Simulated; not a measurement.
# TiNbC2 (R-3m): band structure with PBEsol

Aim: the band structure of TiNbC2 with PBEsol.

Everything below comes from runs of the program. Logs are shortened: lines on timing, memory, paths and dates and some standing lists are left out, and cuts for length are marked.

## Step 1: The crystal as given

The structure is trigonal, space group R-3m (No. 166). Conventional cell: a = 3.130 Å, b = 3.130 Å, c = 15.290 Å, α = 90.00°, β = 90.00°, γ = 120.00°. Around Nb (site symmetry -3m) lie 6 C at 2.23 Å. Around Ti (site symmetry -3m) lie 6 C at 2.19 Å. C (site symmetry 3m) has 3 Ti at 2.19 Å and 3 Nb at 2.23 Å as nearest neighbours.

The cell comes from a database or a generator and needn't be the stable form of this composition.

## Step 2: Band structure, PBEsol

The input, input.yaml:

```yaml
crystal:
  lattice:
    - [1.5652178648, 0.9036789556, 5.0966946444]
    - [-1.5652178648, 0.9036789556, 5.0966946444]
    - [0.0, -1.8073579112, 5.0966946444]
  atoms:
    - { symbol: Nb, position: [0.0, 0.0, 0.0] }
    - { symbol: Ti, position: [0.5, 0.5, 0.5] }
    - { symbol: C, position: [0.2475688, 0.2475688, 0.2475688] }
    - { symbol: C, position: [0.7524312, 0.7524312, 0.7524312] }
hamiltonian:
  xc: pbesol
  pseudopotentials: { kind: paw }
kpoints:
  mp_grid: { grid: [10, 10, 10] }
  band_path:
    path:
      - [[0.0, 0.0, 0.0], [0.5, 0.0, 0.0], [0.5, 0.1876251499, -0.1876251499]]
      - [[0.8123748501, 0.5, 0.1876251499], [0.5, 0.5, 0.5], [0.0, 0.0, 0.0], [0.3438125749, 0.0, -0.3438125749]]
      - [[0.6561874251, 0.3438125749, 0.0], [0.5, 0.5, 0.0], [0.6561874251, 0.6561874251, 0.1876251499], [0.5, 0.5, 0.5]]
      - [[0.5, 0.0, 0.0], [0.8123748501, 0.3438125749, 0.3438125749]]
    npoints: 14
scf:
  occupations: { method: fermi_dirac, width: 0.05 }
  n_extra_bands: 10
output:
  forces: true
  stress: true
  eigenvalues: true
  fatbands: true
```

Potentials or basis: built-in PAW.

Started as:

```console
$ dft run input.yaml --threads 2 --pin off --max-ram 5632MiB --backend cpu --events-out ev --progress --plain --runs-dir out
```

Standard output:

```text
Warning: RAYON_NUM_THREADS=2 ignored (pool sized by the plan → 2); use --threads N
basis.fft_grid_basis auto: the FFT boxes are laid along the combinations [[1, 0, -1], [0, 1, -1], [0, 0, 1]] of the cell's own vectors, 3.130, 3.130 and 5.408 Å long. The dense box has 24×24×40 points. Along the cell's own vectors, as sized, it would have 40×40×40, 2.78 times as many. Of the 12 symmetry operations that the crystal satisfies within crystal.symmetry.tolerance (time reversal apart; of a slab, those that keep its plane) the dense box along the cell's own vectors carries 12, and the one as laid loses 8 of those. basis.fft_grid_basis: typed keeps the cell's own vectors: state it where this run's energies or levels are differenced outside the engine with another run's, or held beside a run that keeps those vectors.
scf.n_extra_bands = 10 over 17 filled bands (N_el = 33.0): the run solves 27 bands
Engine: dft, aarch64-unknown-linux-gnu
Pseudopotentials: kind: paw
Pseudopotential: Nb, paw, valence charge 13, recommended cutoff 420 eV (normal), Nb.paw
Pseudopotential: Ti, paw, valence charge 12, recommended cutoff 420 eV (normal), Ti.paw
Pseudopotential: C, paw, valence charge 4, recommended cutoff 420 eV (normal), C.paw
Functional definition: PBEsol
  exchange = pbesol_x
  correlation = pbesol_c
Crystal: 4 atoms, lattice volume = 43.254 Å³
Basis set: ecut = 420 eV, 821 PW (Γ), FFT grids on a1−a3, a2−a3, a3, exchange–correlation on 48×48×80 points (8 copies of the dense FFT grid, shifted against one another)
Bands: 27, of which v1, the nominal top of the filled ones, is band 17 counted from 1 (16 counted from 0)
Symmetry: 12 space group operations
Space group: R-3m (ITA 166), of the structure as read, at distance tolerance 3.5e-5 Å
k-points: 116 of 1000
Non-local potential: Nb, projectors of the file, l = 0: 3, l = 1: 2, l = 2: 2, l = 3: 1
Non-local potential: Ti, projectors of the file, l = 0: 3, l = 1: 2, l = 2: 3, l = 3: 1
Non-local potential: C, projectors of the file, l = 0: 2, l = 1: 2, l = 2: 1
PAW form: soft (Blöchl's): semilocal exchange-correlation on the pseudo side does not see the compensation charge
PAW frozen core: Nb, regenerated for the run's functional, and the local potential with it (the file was generated under x = pbe(κ = 0.804, μ = 0.2195149727645171), c = pbe(β = 0.06672455060314922))
PAW frozen core: Ti, regenerated for the run's functional, and the local potential with it (the file was generated under x = pbe(κ = 0.804, μ = 0.2195149727645171), c = pbe(β = 0.06672455060314922))
PAW frozen core: C, regenerated for the run's functional, and the local potential with it (the file was generated under x = pbe(κ = 0.804, μ = 0.2195149727645171), c = pbe(β = 0.06672455060314922))
PAW one-centre angular grid: Nb, 590 points (default); XC on 64 Gauss nodes
PAW one-centre angular grid: Ti, 590 points (default); XC on 64 Gauss nodes
PAW one-centre angular grid: C, 110 points (default); XC on 64 Gauss nodes
Initial density: superposition of atomic densities (neutral atoms: chi_scale 0, normalization atom), corrected by the library's trained network
Initial wavefunctions: pseudopotential atomic-orbital guess
Functional: x = pbesol(κ = 0.804, μ = 0.12345679012345678), c = pbesol(β = 0.046)
SCF iter   1: F=—  HF=-7465.897554 eV  |F-HF|=—  |Δ(HF+E_count)|=         —  Δρ=8.48e-3  dr2=3.70e-2  ethr=1.77e-3  ⟨swp⟩=5.4  Hψ=13245  notcnv=0  defer=61
preconditioner: auto → Kerker (q_TF=auto, 2.608 Å⁻¹)  [metal: Δε(μ)=0.019 eV  Ē_g=9.436 eV  σ=0.050 eV  W_gap=0.09  n_scr=16 (ndim 8)  ℏωp=23.3 eV  f_vac=0.000  D(μ)=1.66/eV (n_scr^D=16)]
SCF iter   2: F=—  HF=-7465.890964 eV  |F-HF|=—  |Δ(HF+E_count)|=   6.59e-3  Δρ=4.59e-3  dr2=1.16e-2  ethr=1.12e-4  ⟨swp⟩=2.0  Hψ=4881  notcnv=0  defer=172
SCF iter   3: F=—  HF=-7465.888466 eV  |F-HF|=—  |Δ(HF+E_count)|=   2.50e-3  Δρ=4.80e-4  dr2=1.12e-4  ethr=3.51e-5  ⟨swp⟩=2.0  Hψ=3725  notcnv=0  defer=172
SCF iter   4: F=—  HF=-7465.888448 eV  |F-HF|=—  |Δ(HF+E_count)|=   1.81e-5  Δρ=7.39e-5  dr2=1.55e-6  ethr=3.39e-7  ⟨swp⟩=2.1  Hψ=3570  notcnv=0  defer=172
SCF iter   5: F=—  HF=-7465.888448 eV  |F-HF|=—  |Δ(HF+E_count)|=   6.02e-7  Δρ=1.06e-5  dr2=9.38e-8  ethr=4.68e-9  ⟨swp⟩=2.0  Hψ=3836  notcnv=0  defer=172
SCF iter   6: F=-7465.888448 eV  HF=-7465.888448 eV  |F-HF|=4.59e-9  |Δ(HF+E_count)|=   8.21e-9  Δρ=2.81e-6  dr2=5.98e-9  ethr=2.84e-10  ⟨swp⟩=6.0  Hψ=11609  notcnv=0
SCF 1 converged in 6 iterations: F = -7465.888448 eV  dr2 = 5.98e-9
NSCF: frozen V_eff on 130 k-points
SCF converged after 6 iterations
Free energy (F): -7465.888448 eV
Harris-Foulkes:  -7465.888448 eV  (|F-HF|=4.59e-9)
Internal energy: -7465.875397 eV  (E = F + TS)
E sigma→0 (E₀):  -7465.881923 eV
Entropy (-TS):   -0.013051 eV (-3.263 meV/atom)
Fermi energy:    16.600641 eV
--- Per-component energies (eV) ---
  E_band       = -153.645287
  E_kinetic    = 843.616861
  E_local      = -1494.944176  (includes V_loc(G=0)·N_el)
  E_nonlocal   = 178.522028
  E_hartree    = 531.942369
  E_xc         = -369.271828
  E_vxc        = -456.273563  (∫ρ·V_xc dr)
  E_paw        = -4227.778310  (= ΣΔE_a)
  E_vpaw       = -288.451944  (= ΣTr[D̂ρ^β])
  E_aug_tail   = 0.000115  (compensation charges beyond the density's cutoff)
  E_ewald      = -2928.332750
  E_core_change = 0.370294  (= ΣΔE_core)
  E_smearing   = -0.013051  (= −TS)
  E_closure    = 0.000000  (closes the sum)
  Σ components = -7465.888448   (vs F -7465.888448, Δ=0.00e0)
--- Forces (eV/Å), atoms counted from 1 ---
  atom   1  Nb     0.00000000     0.00000000    -0.00000000
  atom   2  Ti    -0.00000000     0.00000000     0.00000000
  atom   3  C      0.00000000    -0.00000000     0.20750161
  atom   4  C      0.00000000     0.00000000    -0.20750161
  max |Σ_I F_I| component: 2.78e-17 eV/Å
--- Stress (GPa, compression-positive) ---
       -9.165084       0.000000       0.000000
        0.000000      -9.165084       0.000000
        0.000000       0.000000      -8.796200
  P = ⅓ Tr σ = -9.0421 GPa (-90.421 kbar)
--- Band table (eV; the first three rows and the last of 116) ---
  k-point 0: bands = ["-40.2791", "-38.7633", "-16.7653", "-16.4995", "-16.4995", "-14.9166", "-14.5835", "-14.5835", "3.6121", "7.1968", "9.7238", "12.3978", "12.3978", "16.1026", "16.1026", "16.1713", "17.1522", "17.1522", "17.1763", "17.5018", "17.5018", "18.9244", "18.9244", "20.1786", "23.1925", "24.8028", "24.8028"]
  k-point 1: bands = ["-40.2754", "-38.7557", "-16.7550", "-16.5301", "-16.5063", "-14.9097", "-14.6531", "-14.5988", "3.8276", "7.0235", "9.9865", "12.4755", "12.5181", "15.2215", "15.5528", "15.6287", "16.1875", "17.0890", "17.7288", "18.3554", "18.7460", "18.8595", "19.3780", "20.0280", "23.4661", "24.5732", "24.6867"]
  k-point 2: bands = ["-40.2655", "-38.7360", "-16.7280", "-16.6093", "-16.5241", "-14.8914", "-14.8315", "-14.6387", "4.4121", "6.6777", "10.6034", "12.5821", "12.8137", "13.4889", "14.5933", "14.8976", "16.2098", "17.5281", "18.4946", "18.5612", "18.7030", "19.5809", "19.8155", "21.1410", "22.7597", "24.0663", "25.8760"]
  k-point 115: bands = ["-40.2781", "-38.7647", "-16.7171", "-16.4991", "-16.4991", "-14.9807", "-14.5842", "-14.5842", "4.8639", "5.0875", "12.4017", "13.0560", "13.2898", "13.2898", "14.0892", "14.0892", "17.2061", "17.2061", "17.6328", "17.6328", "18.2825", "18.6158", "21.5142", "21.5142", "22.3767", "22.3767", "26.0233"]
```

Run time: 6.7 s. Hardware: 2 threads of Arm Neoverse V1, shared host; peak memory 0.41 GiB.

What came out:

```
Free energy            : -7465.8884 eV
Pressure               : -9.0 GPa
Largest force          : 0.208 eV/Å
Band gap on the k mesh : none (metal or under the smearing width)
```

Forces on the atoms (eV/Å):
```
Nb   0.000  0.000  0.000
Ti   0.000  0.000  0.000
C    0.000  0.000  0.208
C    0.000  0.000 -0.208
```

Stress tensor (GPa, compression positive):
```
-9.17  0.00  0.00
 0.00 -9.17  0.00
 0.00  0.00 -8.80
```

Levels at the corners of the path, in eV from the Fermi level:
| point | band 14 | band 15 | band 16 | band 17 | band 18 | band 19 | band 20 | band 21 |
| --- | --- | --- | --- | --- | --- | --- | --- | --- |
| Γ | -0.50 | -0.50 | -0.43 | 0.55 | 0.55 | 0.58 | 0.90 | 0.90 |
| L | -3.36 | -3.22 | -2.54 | 0.25 | 0.62 | 2.40 | 2.94 | 2.97 |
| B1 | -3.91 | -3.27 | -3.03 | 1.15 | 1.19 | 2.21 | 2.43 | 3.26 |
| B | -3.91 | -3.27 | -3.03 | 1.15 | 1.19 | 2.21 | 2.43 | 3.26 |
| Z | -3.31 | -2.51 | -2.51 | 0.61 | 0.61 | 1.03 | 1.03 | 1.68 |
| Γ | -0.50 | -0.50 | -0.43 | 0.55 | 0.55 | 0.58 | 0.90 | 0.90 |
| X | -3.83 | -3.43 | -3.00 | 1.05 | 1.80 | 1.89 | 2.33 | 3.22 |
| Q | -3.83 | -3.43 | -3.00 | 1.05 | 1.80 | 1.89 | 2.33 | 3.22 |
| F | -3.79 | -3.05 | -0.86 | -0.83 | 2.11 | 2.28 | 2.31 | 3.01 |
| P1 | -3.78 | -3.04 | -1.16 | -0.83 | 2.11 | 2.20 | 2.45 | 3.00 |
| Z | -3.31 | -2.51 | -2.51 | 0.61 | 0.61 | 1.03 | 1.03 | 1.68 |
| L | -3.36 | -3.22 | -2.54 | 0.25 | 0.62 | 2.40 | 2.94 | 2.97 |
| P | -3.78 | -3.04 | -1.16 | -0.83 | 2.11 | 2.20 | 2.45 | 3.00 |

Caveat: the PAW data sets come from PBE, with cores solved anew for the run's functional, which leaves a small shift of forces and pressure.

## Step 3: For comparison

An earlier run on the cell as given: functional PBEsol; potentials or basis built-in PAW; cutoff 420 eV (not typed: the program's choice for these potentials); k mesh 10 × 10 × 10; occupations fermi-dirac, width 0.05 eV; no spin polarisation.

- Pressure: -9.0 GPa
- Largest force: 0.207 eV/Å
- Band gap on the k mesh: none (metal or under the smearing width)
